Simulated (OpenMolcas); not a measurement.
# Os⁴⁺ among point charges: CASSCF and CASPT2 levels and susceptibility, part 2 of 2

Aim: the splitting of the states of Os⁴⁺ in the field of 2 point charges, its lowest levels with spin-orbit coupling and its magnetic susceptibility.

OpenMolcas 26.06; ANO-RCC-VDZP, DKH2, active space 4 electrons in 5 orbitals (5d), orbitals: per spin and parity. Surroundings: 2 point charges of -1.3 e arranged as a linear pair (D∞h), 1.98 Å from the ion.

**7. CASPT2: IPEA 0.25, imaginary shift 0.1 (closed shells correlated: 5s 5p)**

File a.inp:

```
>>> COPY JOB001 $Project.JobIph
&CASPT2
Multistate=5 1 2 3 4 5
NoMult
Frozen=14 16
IPEA=0.25
Imaginary=0.1
MaxIter=60
WThr=0.0 0.3 0.05
PrWF=0.5
NoMix
>>> COPY JOB002 $Project.JobIph
&CASPT2
Multistate=45 1 2 3 4 5 6 7 8 9 10 11 12 13 14 15 16 17 18 19 20 21 22
23 24 25 26 27 28 29 30 31 32 33 34 35 36 37 38 39 40 41 42 43 44 45
NoMult
Frozen=14 16
IPEA=0.25
Imaginary=0.1
MaxIter=60
WThr=0.0 0.3 0.05
PrWF=0.5
NoMix
>>> COPY JOB003 $Project.JobIph
&CASPT2
Multistate=50 1 2 3 4 5 6 7 8 9 10 11 12 13 14 15 16 17 18 19 20 21 22
23 24 25 26 27 28 29 30 31 32 33 34 35 36 37 38 39 40 41 42 43 44 45 46
47 48 49 50
NoMult
Frozen=14 16
IPEA=0.25
Imaginary=0.1
MaxIter=60
WThr=0.0 0.3 0.05
PrWF=0.5
NoMix
```

The program printed:

```text
Orbital specifications:
      -----------------------

      Symmetry species                           1   2
                                                ag  au
      Frozen orbitals                           14  16
      Inactive orbitals                          1   3
      Active orbitals                            5   0
      Secondary orbitals                        16  13
      Deleted orbitals                           0   0
      Number of basis functions                 36  32
Type of calculation                        SS-CASPT2
      Fock operator                              state-specific
      IPEA shift                                 0.25
      Real shift                                 0.00
      Imaginary shift                            0.10
      The input orbitals will be transformed to quasi-canonical
Reference energy:      -17237.1045465349
      E2 (Non-variational):      -0.1846531529
      Shift correction:          -0.0000597597
      E2 (Variational):          -0.1847129126
      Total energy:          -17237.2892594474
      Residual norm:              0.0000000421
      Reference weight:           0.96945
      Contributions to the CASPT2 correlation energy
      Active & Virtual Only:         -0.0212063940
      One Inactive Excited:          -0.0904886298
      Two Inactive Excited:          -0.0729581292
Reference energy:      -17237.0794832396
      E2 (Non-variational):      -0.1856941822
      Shift correction:          -0.0000642256
      E2 (Variational):          -0.1857584078
      Total energy:          -17237.2652416474
      Residual norm:              0.0000002001
      Reference weight:           0.96896
      Contributions to the CASPT2 correlation energy
      Active & Virtual Only:         -0.0213661432
      One Inactive Excited:          -0.0909162767
      Two Inactive Excited:          -0.0734117623
::    CASPT2 Root  1     Total energy: -17237.28925945
::    CASPT2 Root  2     Total energy: -17237.26524165
::    CASPT2 Root  3     Total energy: -17237.26524165
::    CASPT2 Root  4     Total energy: -17237.22068682
::    CASPT2 Root  5     Total energy: -17237.22070824
Orbital specifications:
      -----------------------

      Symmetry species                           1   2
                                                ag  au
      Frozen orbitals                           14  16
      Inactive orbitals                          1   3
      Active orbitals                            5   0
      Secondary orbitals                        16  13
      Deleted orbitals                           0   0
      Number of basis functions                 36  32
Type of calculation                        SS-CASPT2
      Fock operator                              state-specific
      IPEA shift                                 0.25
      Real shift                                 0.00
      Imaginary shift                            0.10
      The input orbitals will be transformed to quasi-canonical
Reference energy:      -17237.0250566119
      E2 (Non-variational):      -0.1903118352
      Shift correction:          -0.0000691960
      E2 (Variational):          -0.1903810313
      Total energy:          -17237.2154376432
      Residual norm:              0.0000000290
      Reference weight:           0.96776
      Contributions to the CASPT2 correlation energy
      Active & Virtual Only:         -0.0236323583
      One Inactive Excited:          -0.0940910348
      Two Inactive Excited:          -0.0725884421
Reference energy:      -17237.0250566119
      E2 (Non-variational):      -0.1903118395
      Shift correction:          -0.0000691960
      E2 (Variational):          -0.1903810355
      Total energy:          -17237.2154376474
      Residual norm:              0.0000000290
      Reference weight:           0.96776
      Contributions to the CASPT2 correlation energy
      Active & Virtual Only:         -0.0236323623
      One Inactive Excited:          -0.0940910351
      Two Inactive Excited:          -0.0725884421
::    CASPT2 Root  1     Total energy: -17237.21543764
::    CASPT2 Root  2     Total energy: -17237.21543765
::    CASPT2 Root  3     Total energy: -17237.20740569
::    CASPT2 Root  4     Total energy: -17237.20740653
::    CASPT2 Root  5     Total energy: -17237.21038596
::    CASPT2 Root  6     Total energy: -17237.21038596
::    CASPT2 Root  7     Total energy: -17237.20059461
::    CASPT2 Root  8     Total energy: -17237.20059461
::    CASPT2 Root  9     Total energy: -17237.20170315
::    CASPT2 Root 10     Total energy: -17237.19834178
::    CASPT2 Root 11     Total energy: -17237.19840734
::    CASPT2 Root 12     Total energy: -17237.18562358
::    CASPT2 Root 13     Total energy: -17237.18562340
::    CASPT2 Root 14     Total energy: -17237.18832685
::    CASPT2 Root 15     Total energy: -17237.18381984
::    CASPT2 Root 16     Total energy: -17237.18381983
::    CASPT2 Root 17     Total energy: -17237.17354760
::    CASPT2 Root 18     Total energy: -17237.17123564
::    CASPT2 Root 19     Total energy: -17237.17123556
::    CASPT2 Root 20     Total energy: -17237.16662953
::    CASPT2 Root 21     Total energy: -17237.16662953
::    CASPT2 Root 22     Total energy: -17237.15665882
::    CASPT2 Root 23     Total energy: -17237.15665881
::    CASPT2 Root 24     Total energy: -17237.15120165
::    CASPT2 Root 25     Total energy: -17237.14342440
::    CASPT2 Root 26     Total energy: -17237.14342138
::    CASPT2 Root 27     Total energy: -17237.14158840
::    CASPT2 Root 28     Total energy: -17237.14159401
::    CASPT2 Root 29     Total energy: -17237.13675555
::    CASPT2 Root 30     Total energy: -17237.13670663
Orbital specifications:
      -----------------------

      Symmetry species                           1   2
                                                ag  au
      Frozen orbitals                           14  16
      Inactive orbitals                          1   3
      Active orbitals                            5   0
      Secondary orbitals                        16  13
      Deleted orbitals                           0   0
      Number of basis functions                 36  32
Type of calculation                        SS-CASPT2
      Fock operator                              state-specific
      IPEA shift                                 0.25
      Real shift                                 0.00
      Imaginary shift                            0.10
      The input orbitals will be transformed to quasi-canonical
Reference energy:      -17236.9847524544
      E2 (Non-variational):      -0.1895676755
      Shift correction:          -0.0000643059
      E2 (Variational):          -0.1896319814
      Total energy:          -17237.1743844358
      Residual norm:              0.0000006744
      Reference weight:           0.96814
      Contributions to the CASPT2 correlation energy
      Active & Virtual Only:         -0.0209898979
      One Inactive Excited:          -0.0998301313
      Two Inactive Excited:          -0.0687476463
Reference energy:      -17236.9847524544
      E2 (Non-variational):      -0.1895676755
      Shift correction:          -0.0000643059
      E2 (Variational):          -0.1896319814
      Total energy:          -17237.1743844358
      Residual norm:              0.0000006744
      Reference weight:           0.96814
      Contributions to the CASPT2 correlation energy
      Active & Virtual Only:         -0.0209898979
      One Inactive Excited:          -0.0998301313
      Two Inactive Excited:          -0.0687476463
::    CASPT2 Root  1     Total energy: -17237.17438444
::    CASPT2 Root  2     Total energy: -17237.17438444
::    CASPT2 Root  3     Total energy: -17237.17611061
::    CASPT2 Root  4     Total energy: -17237.16978673
::    CASPT2 Root  5     Total energy: -17237.16978673
::    CASPT2 Root  6     Total energy: -17237.16943375
::    CASPT2 Root  7     Total energy: -17237.16941328
::    CASPT2 Root  8     Total energy: -17237.15761738
::    CASPT2 Root  9     Total energy: -17237.15761274
::    CASPT2 Root 10     Total energy: -17237.15105604
::    CASPT2 Root 11     Total energy: -17237.15105598
::    CASPT2 Root 12     Total energy: -17237.15676104
::    CASPT2 Root 13     Total energy: -17237.14301153
::    CASPT2 Root 14     Total energy: -17237.14301259
::    CASPT2 Root 15     Total energy: -17237.14265699
::    CASPT2 Root 16     Total energy: -17237.14269056
::    CASPT2 Root 17     Total energy: -17237.13858995
::    CASPT2 Root 18     Total energy: -17237.13858898
::    CASPT2 Root 19     Total energy: -17237.14104939
::    CASPT2 Root 20     Total energy: -17237.14115811
::    CASPT2 Root 21     Total energy: -17237.12850439
::    CASPT2 Root 22     Total energy: -17237.12850439
::    CASPT2 Root 23     Total energy: -17237.12155171
::    CASPT2 Root 24     Total energy: -17237.11749785
::    CASPT2 Root 25     Total energy: -17237.11745374
::    CASPT2 Root 26     Total energy: -17237.11582651
::    CASPT2 Root 27     Total energy: -17237.11582378
::    CASPT2 Root 28     Total energy: -17237.10456421
::    CASPT2 Root 29     Total energy: -17237.10456422
::    CASPT2 Root 30     Total energy: -17237.08931733
```

This run: 11 s of run time, 1 thread, shared host.

SS-CASPT2: lowest energy less the reference's lowest, -0.1847 hartree; reference weights 0.951 to 0.969.

Spin-free states, with their symmetry labels:

| state | degeneracy | E (cm-1) | free-ion L (%) |
| --- | --- | --- | --- |
| 5Sigma | 1 | 0 | D (100) |
| 5Pi | 2 | 5271 | D (100) |
| 5Delta | 2 | 15048 | D (100) |
| 3Phi | 2 | 16202 | H (51) |
| 3Pi | 2 | 17311 | D (29) |
| 3Gamma | 2 | 17965 | H (69) |
| 3Sigma | 1 | 19216 | P (54) |
| 3Delta | 2 | 19460 | H (57) |
| 3Delta | 2 | 19947 | F (64) |
| 3Sigma | 1 | 22152 | G (69) |
| 3H | 2 | 22745 | H (100) |
| 3Pi | 2 | 23141 | H (50) |
| 1Sigma | 1 | 24833 | G (68) |
| 1I | 2 | 25212 | I (100) |
| 3Sigma | 1 | 25396 | H (92) |
| 3Phi | 2 | 25903 | F (87) |
| 1Pi | 2 | 26221 | G (71) |
| 1Phi | 2 | 26301 | F (59) |
| 3Pi | 2 | 26914 | P (43) |
| 1Delta | 2 | 28893 | G (76) |
| 1Sigma | 1 | 29080 | S (55) |
| 3Pi | 2 | 29102 | F (45) |
| 3Sigma | 1 | 30300 | F (53) |
| 1H | 2 | 30332 | I (100) |

With spin-orbit coupling:

| E (cm-1) | Degeneracy | 2S+1 | g |
| --- | --- | --- | --- |
| 0 | 1 | 5 |  |
| 2850 | 2 | 5 | 0.00 0.00 3.89 |
| 5590 | 2 | 5 | 0.00 0.00 7.47 |
| 9240 | 1 | 5 |  |
| 10470 | 2 | 5 | 0.00 0.00 4.47 |
| 11120 | 1 | 5 |  |
| 11220 | 2 | 5 | 0.00 0.00 8.69 |
| 11880 | 2 | 5 | 0.00 0.00 5.74 |
| 12030 | 2 | 5 | 0.00 0.00 3.11 |
| 16160 | 1 | 5 |  |
| 16950 | 1 | 5 |  |
| 17770 | 2 | 3 | 0.00 0.00 7.05 |
| 18440 | 2 | 3 | 0.00 0.00 5.21 |
| 18500 | 2 | 3 | 0.00 0.00 8.73 |
| 19640 | 2 | 5 | 0.00 0.00 0.68 |
| 21000 | 2 | 5 | 0.00 0.00 3.88 |
| 21250 | 1 | 5 |  |
| 21640 | 2 | 3 | 0.00 0.00 2.29 |
| 22270 | 2 | 5 | 0.00 0.00 6.97 |
| 22380 | 2 | 3 | 0.00 0.00 10.17 |
| 23290 | 2 | 3 | 0.00 0.00 3.60 |
| 24480 | 2 | 3 | 0.00 0.00 2.18 |
| 24940 | 2 | 3 | 0.00 0.00 11.59 |
| 25290 | 2 | 3 | 0.00 0.00 4.05 |

Powder χT (cm³ K/mol): 0.00 at 2 K, 0.00 at 5 K, 0.00 at 10 K, 0.01 at 20 K, 0.02 at 50 K, 0.04 at 100 K, 0.06 at 150 K, 0.08 at 200 K, 0.10 at 250 K, 0.12 at 300 K.

**8. The methods side by side**

A. CASSCF
B. SS-CASPT2, IPEA 0.25, imaginary shift 0.1 (closed shells correlated: 5s 5p)

| method | ground state | first state of that spin (cm-1) | first gap with spin-orbit (cm-1) | χT at 300 K |
| --- | --- | --- | --- | --- |
| A | 5Sigma | 5Pi 5501 | 2504.1 | 0.15 |
| B | 5Sigma | 5Pi 5271 | 2851.1 | 0.12 |

**9. Outcome**

This closing draws on all 2 parts.

| quantity | value |
| --- | --- |
| method | SS-CASPT2, IPEA 0.25, imaginary shift 0.1 (closed shells correlated: 5s 5p) |
| spin-free ground state | 5Sigma, 1-fold in its orbital part |
| first state of the same spin within the active space | 5Pi at 5270 cm⁻¹ |
| lowest level | 1-fold |
| next level | 2851.1 cm⁻¹ |
| χT at 300 K | 0.12 cm³ K/mol |
| effective moment at 300 K | 0.99 μB |

Cost by method:

| method | time of its own steps | time with the reference |
| --- | --- | --- |
| A. CASSCF | 25 s | 25 s |
| B. SS-CASPT2, IPEA 0.25, imaginary shift 0.1, +5s 5p | 11 s | 36 s |

Times are of one thread on a shared host.

**Reading.** The spin-free ground state (5Sigma) comes to 100 % from free-ion D terms and keeps the highest spin of the shell. χT at 300 K is 0.12, against 3.01 cm³ K/mol for the spin alone, so spin-orbit coupling lowers it. An active space of the d shell alone favours high spin; real ions in strong fields can be low spin. CASPT2 does not keep the components of a term degenerate, and the means are used. The field of point charges can differ much from that of real complexes. With metal d orbitals alone active, the gaps between spin states are rough; where two lie within a few thousand cm-1, their order is open. This is an electrostatic model: the charges have no orbitals.

Of two timed runs behind this, the shorter needed 11 s of wall time and the longer 25 s, on one thread (processor not recorded).
